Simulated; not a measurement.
**H: single points about a listed cell**

Aim: see how energy, forces, stress and gap of H answer to moves of single atoms, random distortions, further strains and shifts, distortions that keep the symmetry, other functionals. Nothing is relaxed unless a step says so.

Program: an electronic-structure code. Level of theory: DFT PBEsol, scalar-relativistic, plane waves, PAW. These are calculated values, not measurements.

### Step 1. The starting structure

The structure is tetragonal, space group I4/mmm (No. 139). The conventional cell has a = 3.383 Å, b = 3.383 Å, c = 4.117 Å, α = 90.00°, β = 90.00°, γ = 90.00°. H (site symmetry 4mm) is surrounded by 1 H at 0.74 Å.

Structure file:

```
H
1.0
    -1.69153    1.69153    2.05847
     1.69153   -1.69153    2.05847
     1.69153    1.69153   -2.05847
H
2
Direct
  0.90986 0.90986 0.00000
  0.09014 0.09014 0.00000
```

The structure comes from the Materials Project (structure only).

### Step 2. A change within a subgroup

What differs from the listed cell: strain xx, yy, zz, yz, xz, xy = +2.3, -3.8, +2.2, +0.0, +0.0, +0.0 %; atoms moved by 0.03 Å root mean square, at most 0.03 Å.

input.yaml

```yaml
crystal:
  lattice:
    - [-1.7300845406, 1.6276282977, 2.1030399519]
    - [1.7300845406, -1.6276282977, 2.1030399519]
    - [1.7300845406, 1.6276282977, -2.1030399519]
  atoms:
    - { symbol: H, position: [0.9025753386, 0.9025753386, 0.0] }
    - { symbol: H, position: [0.0974246614, 0.0974246614, 0.0] }
basis:
  ecutwfc: 420
kpoints:
  mp_grid: { grid: [10, 10, 10] }
hamiltonian:
  xc: pbesol
scf:
  occupations: { method: gaussian, width: 0.02 }
output:
  forces: true
  stress: true
  eigenvalues: true
  populations: true
```

The log of the run, shortened:

```text
Warning: RAYON_NUM_THREADS=1 ignored (pool sized by the plan → 1); use --threads N
[...]
Pseudopotentials: kind: paw
Pseudopotential: H, paw, valence charge 1, recommended cutoff 420 eV (normal), H.paw
Functional definition: PBEsol
[...]
Crystal: 2 atoms, lattice volume = 23.688 Å³
Basis set: ecut = 420 eV, 471 PW (Γ), exchange–correlation on 48×48×48 points (8 copies of the dense FFT grid, shifted against one another)
Bands: 5, of which v1, the nominal top of the filled ones, is band 1 counted from 1 (0 counted from 0)
Symmetry: 8 space group operations
Space group: Immm (ITA 71), of the structure as read, at distance tolerance 2.9e-5 Å
k-points: 171 of 1000
[...]
SCF iter   1: F=—  HF=-31.178595 eV  |F-HF|=—  |Δ(HF+E_count)|=         —  Δρ=3.24e-3  dr2=1.77e-3  ethr=1.77e-3  ⟨swp⟩=3.6  Hψ=7472  notcnv=0
[...]
SCF iter   6: F=-31.178608 eV  HF=-31.178608 eV  |F-HF|=2.95e-12  |Δ(HF+E_count)|=  1.54e-10  Δρ=5.69e-8  dr2=6.02e-13  ethr=7.49e-11  ⟨swp⟩=1.0  Hψ=2223  notcnv=0
[...]
SCF converged after 6 iterations
Free energy (F): -31.178608 eV
[...]
E sigma→0 (E₀):  -31.178608 eV
Fermi energy:    -3.422899 eV
[...]
--- Forces (eV/Å), atoms counted from 1 ---
  atom   1  H      0.00000000     0.00000000     1.64434797
  atom   2  H      0.00000000     0.00000000    -1.64434797
[...]
--- Stress (GPa, compression-positive) ---
        0.030808       0.000000       0.000000
        0.000000       0.133799       0.000000
        0.000000       0.000000      -8.997428
  P = ⅓ Tr σ = -2.9443 GPa (-29.443 kbar)
--- Band table (eV; the first three rows and the last of 171) ---
  k-point 0: bands = ["-9.9614", "6.0683", "8.2262", "14.9715", "16.0214"]
[...]
--- Löwdin populations: 2 sites ---
  site symbol       q [e]
     0      H      0.9811
     1      H      0.9811
  spilling = 0.018946 (of n_electrons = 2.000000)
```

Run time: 2 s. Hardware: 1 thread of an x86-64 CPU, shared host; peak memory 0.42 GiB.

Site by site:

```csv
atom,Löwdin electrons
H1,0.98
H2,0.98
```

### Step 3. A distortion of lower symmetry

The change: strain xx, yy, zz, yz, xz, xy = -1.1, +9.7, +6.0, +0.0, +0.0, +1.1 %; atoms moved by 0.06 Å root mean square, at most 0.06 Å.

input.yaml

```yaml
crystal:
  lattice:
    - [-1.6539993201, 1.8376999636, 2.1818795057]
    - [1.6539993201, -1.8376999636, 2.1818795057]
    - [1.6902996498, 1.8740002933, -2.1818795057]
  atoms:
    - { symbol: H, position: [0.8952883871, 0.8952883871, 0.0] }
    - { symbol: H, position: [0.1047116129, 0.1047116129, 0.0] }
basis:
  ecutwfc: 420
kpoints:
  mp_grid: { grid: [10, 10, 10] }
hamiltonian:
  xc: pbesol
scf:
  occupations: { method: gaussian, width: 0.02 }
output:
  forces: true
  stress: true
  eigenvalues: true
```

The log of the run, shortened:

```text
Warning: RAYON_NUM_THREADS=1 ignored (pool sized by the plan → 1); use --threads N
[...]
Pseudopotentials: kind: paw
Pseudopotential: H, paw, valence charge 1, recommended cutoff 420 eV (normal), H.paw
Functional definition: PBEsol
[...]
Crystal: 2 atoms, lattice volume = 27.081 Å³
Basis set: ecut = 420 eV, 549 PW (Γ), exchange–correlation on 48×48×48 points (8 copies of the dense FFT grid, shifted against one another)
Bands: 5, of which v1, the nominal top of the filled ones, is band 1 counted from 1 (0 counted from 0)
Symmetry: 4 space group operations
Space group: C2/m (ITA 12), of the structure as read, at distance tolerance 3.0e-5 Å
k-points: 282 of 1000
[...]
SCF iter   1: F=—  HF=-30.941220 eV  |F-HF|=—  |Δ(HF+E_count)|=         —  Δρ=3.55e-3  dr2=2.44e-3  ethr=1.77e-3  ⟨swp⟩=4.2  Hψ=12532  notcnv=0
[...]
SCF iter   6: F=-30.941194 eV  HF=-30.941194 eV  |F-HF|=1.53e-12  |Δ(HF+E_count)|=  4.74e-10  Δρ=3.74e-8  dr2=2.32e-13  ethr=1.09e-11  ⟨swp⟩=1.0  Hψ=3666  notcnv=0
[...]
SCF converged after 6 iterations
Free energy (F): -30.941194 eV
[...]
E sigma→0 (E₀):  -30.941194 eV
Fermi energy:    -3.649596 eV
[...]
--- Forces (eV/Å), atoms counted from 1 ---
  atom   1  H     -0.00000000     0.00000000     3.22497955
  atom   2  H      0.00000000    -0.00000000    -3.22497955
[...]
--- Stress (GPa, compression-positive) ---
        0.021439      -0.006217      -0.000000
       -0.006217      -0.117756      -0.000000
       -0.000000      -0.000000     -17.462562
  P = ⅓ Tr σ = -5.8530 GPa (-58.530 kbar)
--- Band table (eV; the first three rows and the last of 282) ---
  k-point 0: bands = ["-9.5474", "5.3900", "6.1663", "13.2430", "14.4671"]
[...]
```

Wall time 2.4 s (1 thread of an x86-64 CPU, shared host); peak memory 0.44 GiB.

Sizes of the forces (eV/Å): H1 3.22, H2 3.22.

### Step 4. A change within the space group

Against the listed cell: strain xx, yy, zz, yz, xz, xy = +1.7, +1.7, +4.7, +0.0, +0.0, +0.0 %; atoms moved by 0.10 Å root mean square, at most 0.10 Å.

input.yaml

```yaml
crystal:
  lattice:
    - [-1.7205104555, 1.7205104555, 2.1554898691]
    - [1.7205104555, -1.7205104555, 2.1554898691]
    - [1.7205104555, 1.7205104555, -2.1554898691]
  atoms:
    - { symbol: H, position: [0.8855724519, 0.8855724519, 0.0] }
    - { symbol: H, position: [0.1144275481, 0.1144275481, 0.0] }
basis:
  ecutwfc: 420
kpoints:
  mp_grid: { grid: [10, 10, 10] }
hamiltonian:
  xc: pbesol
scf:
  occupations: { method: gaussian, width: 0.02 }
output:
  forces: true
  stress: true
  eigenvalues: true
```

The log of the run, shortened:

```text
Warning: RAYON_NUM_THREADS=1 ignored (pool sized by the plan → 1); use --threads N
[...]
Pseudopotentials: kind: paw
Pseudopotential: H, paw, valence charge 1, recommended cutoff 420 eV (normal), H.paw
Functional definition: PBEsol
[...]
Crystal: 2 atoms, lattice volume = 25.522 Å³
Basis set: ecut = 420 eV, 519 PW (Γ), exchange–correlation on 48×48×48 points (8 copies of the dense FFT grid, shifted against one another)
Bands: 5, of which v1, the nominal top of the filled ones, is band 1 counted from 1 (0 counted from 0)
Symmetry: 16 space group operations
Space group: I4/mmm (ITA 139), of the structure as read, at distance tolerance 2.9e-5 Å
k-points: 102 of 1000
[...]
SCF iter   1: F=—  HF=-30.681841 eV  |F-HF|=—  |Δ(HF+E_count)|=         —  Δρ=4.32e-3  dr2=3.41e-3  ethr=1.77e-3  ⟨swp⟩=4.3  Hψ=4512  notcnv=0
[...]
SCF iter   6: F=-30.682324 eV  HF=-30.682324 eV  |F-HF|=3.26e-12  |Δ(HF+E_count)|=  1.12e-10  Δρ=2.19e-7  dr2=1.34e-11  ethr=7.52e-12  ⟨swp⟩=1.0  Hψ=1326  notcnv=0
the search or the solves at the SCF's close seem to have found levels that the self-consistency loop had missed (the run counts 1). By its estimate they hold under 1e-12 electrons; where the run keeps them, the occupations were computed again with them
[...]
SCF converged after 6 iterations
Free energy (F): -30.682324 eV
[...]
E sigma→0 (E₀):  -30.682324 eV
Fermi energy:    -3.382915 eV
[...]
--- Forces (eV/Å), atoms counted from 1 ---
  atom   1  H      0.00000000    -0.00000000     3.87352288
  atom   2  H      0.00000000    -0.00000000    -3.87352288
[...]
--- Stress (GPa, compression-positive) ---
       -0.132923       0.000000      -0.000000
        0.000000      -0.132923      -0.000000
        0.000000      -0.000000     -24.046026
  P = ⅓ Tr σ = -8.1040 GPa (-81.040 kbar)
--- Band table (eV; the first three rows and the last of 102) ---
  k-point 0: bands = ["-9.4528", "5.8820", "6.2940", "14.7311", "14.7311"]
[...]
```

It took 1.4 s on 1 thread of an x86-64 CPU, shared host; peak memory 0.4 GiB.

### Step 5. A random distortion, cell strained

What differs from the listed cell: strain xx, yy, zz, yz, xz, xy = +1.4, +0.7, +1.4, +0.0, +0.4, +0.1 %; atoms moved by 0.10 Å root mean square, at most 0.10 Å.

input.yaml

```yaml
crystal:
  lattice:
    - [-1.705434796, 1.6998961126, 2.0790851949]
    - [1.7225612996, -1.7015428918, 2.0945119893]
    - [1.709460648, 1.7055687438, -2.0804384225]
  atoms:
    - { symbol: H, position: [0.9078185508, 0.9025807031, -0.0350628385] }
    - { symbol: H, position: [0.0921814492, 0.0974192969, 0.0350628385] }
basis:
  ecutwfc: 420
kpoints:
  mp_grid: { grid: [10, 10, 10] }
hamiltonian:
  xc: pbesol
scf:
  occupations: { method: gaussian, width: 0.02 }
output:
  forces: true
  stress: true
  eigenvalues: true
  populations: true
```

The log of the run, shortened:

```text
Warning: RAYON_NUM_THREADS=1 ignored (pool sized by the plan → 1); use --threads N
[...]
Pseudopotentials: kind: paw
Pseudopotential: H, paw, valence charge 1, recommended cutoff 420 eV (normal), H.paw
Functional definition: PBEsol
[...]
Crystal: 2 atoms, lattice volume = 24.389 Å³
Basis set: ecut = 420 eV, 479 PW (Γ), exchange–correlation on 48×48×48 points (8 copies of the dense FFT grid, shifted against one another)
Bands: 5, of which v1, the nominal top of the filled ones, is band 1 counted from 1 (0 counted from 0)
Symmetry: 2 space group operations
Space group: P-1 (ITA 2), of the structure as read, at distance tolerance 2.9e-5 Å
k-points: 504 of 1000
[...]
SCF iter   1: F=—  HF=-31.063943 eV  |F-HF|=—  |Δ(HF+E_count)|=         —  Δρ=2.41e-3  dr2=9.21e-4  ethr=1.77e-3  ⟨swp⟩=3.3  Hψ=22161  notcnv=0
[...]
SCF iter   6: F=-31.064082 eV  HF=-31.064082 eV  |F-HF|=2.10e-13  |Δ(HF+E_count)|=  4.84e-10  Δρ=4.18e-8  dr2=1.59e-13  ethr=2.32e-12  ⟨swp⟩=1.0  Hψ=6552  notcnv=0
[...]
SCF converged after 6 iterations
Free energy (F): -31.064082 eV
[...]
E sigma→0 (E₀):  -31.064082 eV
Fermi energy:    -3.777048 eV
[...]
--- Forces (eV/Å), atoms counted from 1 ---
  atom   1  H     -0.84976159    -0.61146745    -3.91783762
  atom   2  H      0.84976159     0.61146745     3.91783762
[...]
--- Stress (GPa, compression-positive) ---
        0.883909       0.580036       3.599817
        0.580036       0.519228       2.598325
        3.599817       2.598325      16.750454
  P = ⅓ Tr σ = 6.0512 GPa (60.512 kbar)
--- Band table (eV; the first three rows and the last of 504) ---
  k-point 0: bands = ["-10.4680", "4.9919", "9.9448", "15.0522", "15.1701"]
[...]
--- Löwdin populations: 2 sites ---
  site symbol       q [e]
     0      H      0.9689
     1      H      0.9689
  spilling = 0.031105 (of n_electrons = 2.000000)
```

It took 5.4 s on 1 thread of an x86-64 CPU, shared host; peak memory 0.47 GiB.

Per atom:

```csv
atom,Löwdin electrons
H1,0.97
H2,0.97
```

### Step 6. A distortion of lower symmetry

Against the listed cell: strain xx, yy, zz, yz, xz, xy = +5.2, +5.2, +3.7, +0.0, +0.0, -0.2 %; atoms moved by 0.03 Å root mean square, at most 0.03 Å.

input.yaml

```yaml
crystal:
  lattice:
    - [-1.7839560634, 1.7830503349, 2.1351727309]
    - [1.7830503349, -1.7839560634, 2.1351727309]
    - [1.7768177879, 1.7768177879, -2.135917006]
  atoms:
    - { symbol: H, position: [0.9185900979, 0.9185900979, 0.0034410863] }
    - { symbol: H, position: [0.0814099021, 0.0814099021, -0.0034410863] }
basis:
  ecutwfc: 420
kpoints:
  mp_grid: { grid: [10, 10, 10] }
hamiltonian:
  xc: pbesol
scf:
  occupations: { method: gaussian, width: 0.02 }
output:
  forces: true
  stress: true
  eigenvalues: true
```

The log of the run, shortened:

```text
Warning: RAYON_NUM_THREADS=1 ignored (pool sized by the plan → 1); use --threads N
[...]
Pseudopotentials: kind: paw
Pseudopotential: H, paw, valence charge 1, recommended cutoff 420 eV (normal), H.paw
Functional definition: PBEsol
[...]
Crystal: 2 atoms, lattice volume = 27.058 Å³
Basis set: ecut = 420 eV, 551 PW (Γ), exchange–correlation on 48×48×48 points (8 copies of the dense FFT grid, shifted against one another)
Bands: 5, of which v1, the nominal top of the filled ones, is band 1 counted from 1 (0 counted from 0)
Symmetry: 4 space group operations
Space group: C2/m (ITA 12), of the structure as read, at distance tolerance 3.0e-5 Å
k-points: 282 of 1000
[...]
SCF iter   1: F=—  HF=-31.188282 eV  |F-HF|=—  |Δ(HF+E_count)|=         —  Δρ=2.90e-3  dr2=1.48e-3  ethr=1.77e-3  ⟨swp⟩=3.3  Hψ=12405  notcnv=0
[...]
SCF iter   6: F=-31.188345 eV  HF=-31.188345 eV  |F-HF|=1.81e-13  |Δ(HF+E_count)|=  3.24e-10  Δρ=1.13e-8  dr2=1.68e-14  ethr=1.11e-12  ⟨swp⟩=1.0  Hψ=3666  notcnv=0
[...]
SCF converged after 6 iterations
Free energy (F): -31.188345 eV
[...]
E sigma→0 (E₀):  -31.188345 eV
Fermi energy:    -3.733486 eV
[...]
--- Forces (eV/Å), atoms counted from 1 ---
  atom   1  H      0.03261017     0.03261017    -1.90362071
  atom   2  H     -0.03261017    -0.03261017     1.90362071
[...]
--- Stress (GPa, compression-positive) ---
        0.028155       0.003881      -0.136732
        0.003881       0.028155      -0.136732
       -0.136732      -0.136732       8.055391
  P = ⅓ Tr σ = 2.7039 GPa (27.039 kbar)
--- Band table (eV; the first three rows and the last of 282) ---
  k-point 0: bands = ["-10.2072", "4.4265", "8.6043", "13.9875", "14.0046"]
[...]
```

Wall time 2.4 s (1 thread of an x86-64 CPU, shared host); peak memory 0.44 GiB.

### Step 7. A change within the space group

The change: strain xx, yy, zz, yz, xz, xy = -2.0, -2.0, +1.0, +0.0, +0.0, +0.0 %; atoms moved by 0.25 Å root mean square, at most 0.25 Å.

input.yaml

```yaml
crystal:
  lattice:
    - [-1.6584988018, 1.6584988018, 2.0800262127]
    - [1.6584988018, -1.6584988018, 2.0800262127]
    - [1.6584988018, 1.6584988018, -2.0800262127]
  atoms:
    - { symbol: H, position: [0.8491376947, 0.8491376947, 0.0] }
    - { symbol: H, position: [0.1508623053, 0.1508623053, 0.0] }
basis:
  ecutwfc: 420
kpoints:
  mp_grid: { grid: [10, 10, 10] }
hamiltonian:
  xc: pbesol
scf:
  occupations: { method: gaussian, width: 0.02 }
output:
  forces: true
  stress: true
  eigenvalues: true
```

The log of the run, shortened:

```text
Warning: RAYON_NUM_THREADS=1 ignored (pool sized by the plan → 1); use --threads N
[...]
Pseudopotentials: kind: paw
Pseudopotential: H, paw, valence charge 1, recommended cutoff 420 eV (normal), H.paw
Functional definition: PBEsol
[...]
Crystal: 2 atoms, lattice volume = 22.885 Å³
Basis set: ecut = 420 eV, 467 PW (Γ), exchange–correlation on 48×48×48 points (8 copies of the dense FFT grid, shifted against one another)
Bands: 5, of which v1, the nominal top of the filled ones, is band 1 counted from 1 (0 counted from 0)
Symmetry: 16 space group operations
Space group: I4/mmm (ITA 139), of the structure as read, at distance tolerance 2.8e-5 Å
k-points: 102 of 1000
[...]
SCF iter   1: F=—  HF=-29.542889 eV  |F-HF|=—  |Δ(HF+E_count)|=         —  Δρ=6.08e-3  dr2=5.49e-3  ethr=1.77e-3  ⟨swp⟩=4.3  Hψ=4423  notcnv=0
[...]
SCF iter   6: F=-29.546325 eV  HF=-29.546325 eV  |F-HF|=3.76e-11  |Δ(HF+E_count)|=   6.82e-9  Δρ=1.62e-6  dr2=6.20e-10  ethr=1.89e-9  ⟨swp⟩=2.0  Hψ=1327  notcnv=0
[...]
SCF converged after 6 iterations
Free energy (F): -29.546325 eV
[...]
E sigma→0 (E₀):  -29.546325 eV
Fermi energy:    -3.091792 eV
[...]
--- Forces (eV/Å), atoms counted from 1 ---
  atom   1  H     -0.00000000     0.00000000     4.25543809
  atom   2  H      0.00000000     0.00000000    -4.25543809
[...]
--- Stress (GPa, compression-positive) ---
       -0.988064      -0.000000      -0.000000
       -0.000000      -0.988064       0.000000
       -0.000000       0.000000     -37.872025
  P = ⅓ Tr σ = -13.2827 GPa (-132.827 kbar)
--- Band table (eV; the first three rows and the last of 102) ---
  k-point 0: bands = ["-9.2510", "4.3367", "8.9460", "16.4108", "16.4108"]
[...]
```

Wall time 0.93 s (1 thread of an x86-64 CPU, shared host); peak memory 0.38 GiB.

### Step 8. Another functional, on a distorted cell: r2SCAN

Against the listed cell: strain xx, yy, zz, yz, xz, xy = +1.7, +1.7, +3.2, +0.0, +0.0, +0.0 %; atoms moved by 0.03 Å root mean square, at most 0.03 Å.

input.yaml

```yaml
crystal:
  lattice:
    - [-1.720290556, 1.720290556, 2.1243451577]
    - [1.720290556, -1.720290556, 2.1243451577]
    - [1.720290556, 1.720290556, -2.1243451577]
  atoms:
    - { symbol: H, position: [0.9025753386, 0.9025753386, 0.0] }
    - { symbol: H, position: [0.0974246614, 0.0974246614, 0.0] }
basis:
  ecutwfc: 500
kpoints:
  mp_grid: { grid: [10, 10, 10] }
hamiltonian:
  xc: r2scan
scf:
  occupations: { method: gaussian, width: 0.02 }
output:
  forces: true
  stress: true
  eigenvalues: true
```

The log of the run, shortened:

```text
Warning: RAYON_NUM_THREADS=1 ignored (pool sized by the plan → 1); use --threads N
[...]
Pseudopotentials: kind: paw
Pseudopotential: H, paw, valence charge 1, recommended cutoff 500 eV (meta_gga), H.paw
Functional definition: r2SCAN
[...]
Crystal: 2 atoms, lattice volume = 25.147 Å³
Basis set: ecut = 500 eV, 627 PW (Γ), exchange–correlation on 96×96×96 points (64 copies of the dense FFT grid, shifted against one another)
Bands: 5, of which v1, the nominal top of the filled ones, is band 1 counted from 1 (0 counted from 0)
Symmetry: 16 space group operations
Space group: I4/mmm (ITA 139), of the structure as read, at distance tolerance 2.9e-5 Å
k-points: 102 of 1000
[...]
SCF iter   1: F=—  HF=-31.816292 eV  |F-HF|=—  |Δ(HF+E_count)|=         —  Δρ=1.77e-3  dr2=4.42e-4  dr2_τ=7.58e-3  ethr=1.77e-3  ⟨swp⟩=3.5  Hψ=4521  notcnv=0
[...]
SCF iter   6: F=-31.773220 eV  HF=-31.773220 eV  |F-HF|=1.25e-9  |Δ(HF+E_count)|=  6.05e-10  Δρ=8.83e-7  dr2=2.14e-10  dr2_τ=8.87e-12  ethr=3.57e-11  ⟨swp⟩=1.0  Hψ=1326  notcnv=0
[...]
SCF converged after 6 iterations
Free energy (F): -31.773220 eV
[...]
E sigma→0 (E₀):  -31.773220 eV
Fermi energy:    -3.643238 eV
[...]
--- Forces (eV/Å), atoms counted from 1 ---
  atom   1  H     -0.00000000     0.00000000     2.38689697
  atom   2  H      0.00000000     0.00000000    -2.38689697
[...]
--- Stress (GPa, compression-positive) ---
        0.117595       0.000000       0.000000
        0.000000       0.117595       0.000000
        0.000000      -0.000000     -12.415578
  P = ⅓ Tr σ = -4.0601 GPa (-40.601 kbar)
--- Band table (eV; the first three rows and the last of 102) ---
  k-point 0: bands = ["-10.4409", "6.1561", "7.8489", "15.3258", "15.3258"]
[...]
```

Wall time 1.9 s (1 thread of an x86-64 CPU, shared host); peak memory 0.39 GiB.

### Step 9. A distortion that keeps the symmetry

What differs from the listed cell: strain xx, yy, zz, yz, xz, xy = +2.5, +2.5, -6.5, +0.0, +0.0, +0.0 %; atoms moved by 0.06 Å root mean square, at most 0.06 Å.

input.yaml

```yaml
crystal:
  lattice:
    - [-1.7339074085, 1.7339074085, 1.9247761043]
    - [1.7339074085, -1.7339074085, 1.9247761043]
    - [1.7339074085, 1.7339074085, -1.9247761043]
  atoms:
    - { symbol: H, position: [0.8952883871, 0.8952883871, 0.0] }
    - { symbol: H, position: [0.1047116129, 0.1047116129, 0.0] }
basis:
  ecutwfc: 420
kpoints:
  mp_grid: { grid: [10, 10, 10] }
hamiltonian:
  xc: pbesol
scf:
  occupations: { method: gaussian, width: 0.02 }
output:
  forces: true
  stress: true
  eigenvalues: true
  populations: true
```

The log of the run, shortened:

```text
Warning: RAYON_NUM_THREADS=1 ignored (pool sized by the plan → 1); use --threads N
[...]
Pseudopotentials: kind: paw
Pseudopotential: H, paw, valence charge 1, recommended cutoff 420 eV (normal), H.paw
Functional definition: PBEsol
[...]
Crystal: 2 atoms, lattice volume = 23.147 Å³
Basis set: ecut = 420 eV, 471 PW (Γ), exchange–correlation on 48×48×48 points (8 copies of the dense FFT grid, shifted against one another)
Bands: 5, of which v1, the nominal top of the filled ones, is band 1 counted from 1 (0 counted from 0)
Symmetry: 16 space group operations
Space group: I4/mmm (ITA 139), of the structure as read, at distance tolerance 2.8e-5 Å
k-points: 102 of 1000
[...]
SCF iter   1: F=—  HF=-31.197316 eV  |F-HF|=—  |Δ(HF+E_count)|=         —  Δρ=3.40e-3  dr2=1.94e-3  ethr=1.77e-3  ⟨swp⟩=3.7  Hψ=4488  notcnv=0
[...]
SCF iter   6: F=-31.197365 eV  HF=-31.197365 eV  |F-HF|=3.05e-12  |Δ(HF+E_count)|=  7.89e-11  Δρ=7.92e-8  dr2=1.72e-12  ethr=9.85e-11  ⟨swp⟩=1.0  Hψ=1326  notcnv=0
[...]
SCF converged after 6 iterations
Free energy (F): -31.197365 eV
[...]
E sigma→0 (E₀):  -31.197365 eV
Fermi energy:    -3.287877 eV
[...]
--- Forces (eV/Å), atoms counted from 1 ---
  atom   1  H      0.00000000     0.00000000     1.33366184
  atom   2  H      0.00000000    -0.00000000    -1.33366184
[...]
--- Stress (GPa, compression-positive) ---
        0.103176      -0.000000      -0.000000
       -0.000000       0.103176      -0.000000
       -0.000000      -0.000000      -7.230013
  P = ⅓ Tr σ = -2.3412 GPa (-23.412 kbar)
--- Band table (eV; the first three rows and the last of 102) ---
  k-point 0: bands = ["-10.0258", "6.2155", "8.6017", "15.9356", "15.9356"]
[...]
--- Löwdin populations: 2 sites ---
  site symbol       q [e]
     0      H      0.9806
     1      H      0.9806
  spilling = 0.019427 (of n_electrons = 2.000000)
```

It took 1.2 s on 1 thread of an x86-64 CPU, shared host; peak memory 0.4 GiB.

Per atom:

```
atom  Löwdin electrons
  H1              0.98
  H2              0.98
```

(Part 1 of 2 ends here.)
